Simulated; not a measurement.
# ZrTaS3: what a guessed cell relaxes into, part 2 of 2

Aim: relax a trial structure of ZrTaS3 and see where it ends.

DFT PBE, scalar-relativistic, plane waves, PAW.

## Step 5: Relaxation on the finer mesh

The end of the coarse run is made exact in the group found at a tolerance of 0.06 Å and reduced to its primitive cell.

The input, input.yaml:

```yaml
crystal:
  lattice:
    - [4.8770113319, 0.0, 0.0]
    - [0.0, 4.8770113319, 0.0]
    - [0.0, 0.0, 4.8770113319]
  atoms:
    - { symbol: Zr, position: [0.0, 0.0, 0.0] }
    - { symbol: Ta, position: [0.5, 0.5, 0.5], spin: 2.57 }
    - { symbol: S, position: [0.5, 0.0, 0.0] }
    - { symbol: S, position: [0.0, 0.5, 0.0] }
    - { symbol: S, position: [0.0, 0.0, 0.5] }
basis:
  ecutwfc: 420
kpoints:
  mp_grid: { grid: [8, 8, 8] }
hamiltonian:
  xc: pbe
scf:
  occupations: { method: gaussian, width: 0.1 }
output:
  forces: true
  stress: true
  eigenvalues: true
  populations: true
magnetization:
  spin_polarized: true
relax:
  adjacent_minimum: "off"
  f_tol: 0.01
  max_steps: 80
  cell: { stress_tol: 0.05 }
```

Launch:

```bash
$ dft run input.yaml --threads 1 --pin off --max-ram 2560MiB --backend cpu --events-out ev --progress --plain --runs-dir out
```

Log (excerpt; [...] marks lines left out):

```text
Warning: RAYON_NUM_THREADS=1 ignored (pool sized by the plan → 1); use --threads N
[...]
Pseudopotentials: kind: paw
Pseudopotential: Zr, paw, valence charge 12, recommended cutoff 420 eV (normal), Zr.paw
Pseudopotential: Ta, paw, valence charge 13, recommended cutoff 420 eV (normal), Ta.paw
Pseudopotential: S, paw, valence charge 6, recommended cutoff 420 eV (normal), S.paw
Functional definition: PBE
[...]
Crystal: 5 atoms, lattice volume = 116.001 Å³
Basis set: ecut = 420 eV, 2301 PW (Γ), exchange–correlation on 72×72×72 points (8 copies of the dense FFT grid, shifted against one another)
Bands: 28, of which v1, the nominal top of the filled ones, is band 22 counted from 1 (21 counted from 0)
Symmetry: 48 space group operations
Space group: Pm-3m (ITA 221), of the structure as read, at distance tolerance 4.9e-5 Å
[...]
  F+E_penalty+E_count = -16821.48997276 eV   max|allowed force component| = 3.450e-30 eV/Å   (the final SCF, on the basis selected at the relaxed cell)
  cell:  # Å, volume = 116.6899 Å³
    - [4.886648897628154, 2.8888949165808538e-34, -1.6049416203226964e-34]
    - [2.8888949165808538e-34, 4.886648897628154, 0.0]
    - [-4.172848212839011e-34, 0.0, 4.886648897628154]
  atoms:
    - { symbol: Zr, position: [-6.3759835228253076e-37, -2.0567688784405978e-38, -2.1596073223212876e-37] }
    - { symbol: Ta, position: [0.5, 0.5, 0.5] }
    - { symbol: S, position: [0.5, -1.491157436814737e-37, 6.684498854714079e-38] }
    - { symbol: S, position: [9.04978306505221e-37, 0.5, 6.684498854676605e-38] }
    - { symbol: S, position: [1.007816750425423e-36, -2.0567688784780103e-38, 0.5] }
--- Löwdin populations: 5 sites ---
  site symbol       q [e]    m [muB]
     0     Zr     11.4540     0.0934
     1     Ta     12.2059     3.0794
     2      S      6.3761    -0.1126
     3      S      6.3761    -0.1126
     4      S      6.3761    -0.1126
  spilling = 0.004924 (of n_electrons = 43.000000)
```

Wall time 41 s (1 thread of Intel Xeon Platinum 8488C (Sapphire Rapids), shared host); peak memory 0.63 GiB.

Relaxation path:

| step | E - E(step 1) (eV/cell) | largest force component (eV/Å) | pressure (GPa) | volume (Å³) |
| --- | --- | --- | --- | --- |
| 1 | 0.0000 | 0.0000 | 0.47 | 116.00 |
| 2 | -0.0009 | 0.0000 | -0.08 | 116.80 |
| 3 | -0.0009 | 0.0000 | 0.00 | 116.69 |
| 4 | -0.0010 | 0.0000 | 0.00 | 116.69 |

Step 1 is the start. Step 4 repeats the geometry before it on a plane-wave basis chosen anew for that cell, so its energy need not be comparable with the rows above.

|  | before | after | change |
| --- | --- | --- | --- |
| a (Å) | 4.877 | 4.887 | +0.2 % |
| b (Å) | 4.877 | 4.887 | +0.2 % |
| c (Å) | 4.877 | 4.887 | +0.2 % |
| volume (Å³/atom) | 23.20 | 23.34 | +0.6 % |
| shortest distance (Å) | 2.439 | 2.443 | +0.2 % |
| space group (0.01 Å) | Pm-3m | Pm-3m | same |

Forces and stress were held to the start's 48 operations: a distortion of lower symmetry was not tested.

By site:

```tsv
atom	moment in the atom's sphere (μB)	Löwdin electrons
Zr1	0.04	11.45
Ta2	2.43	12.21
S3	-0.07	6.38
S4	-0.07	6.38
S5	-0.07	6.38
```

The Löwdin counts miss 0.21 of the 43 electrons, which the atomic orbitals do not span, so they are no charges.

## Step 6: What came out

This closing draws on all 2 parts. Changes of volume or cell count from the first structure of part 1.

| quantity | value |
| --- | --- |
| symmetry at the end (tolerance 0.05 Å) | space group Pm-3m (No. 221) |
| conventional cell | a = 4.887 Å, b = 4.887 Å, c = 4.887 Å, α = 90.00°, β = 90.00°, γ = 90.00° |
| volume | 23.34 Å³/atom |
| energy over the elements | +0.16 eV/atom |
| gap on the mesh | none (metal) |
| total moment | 2.89 μB/cell |

The space group Pm-3m (No. 221) is kept, and the volume per atom grows by 29.7 % from the first guess. The formation energy is positive, so the separate elements lie lower. No finished test with a distortion of lower symmetry is shown, so the end may be a saddle point. Spin-orbit coupling is left out for Ta. An odd count of electrons in a cell without spin polarisation forces a partly filled band, so those cells are metals by count; spin or a larger cell could change that. Other magnetic orders were not searched.
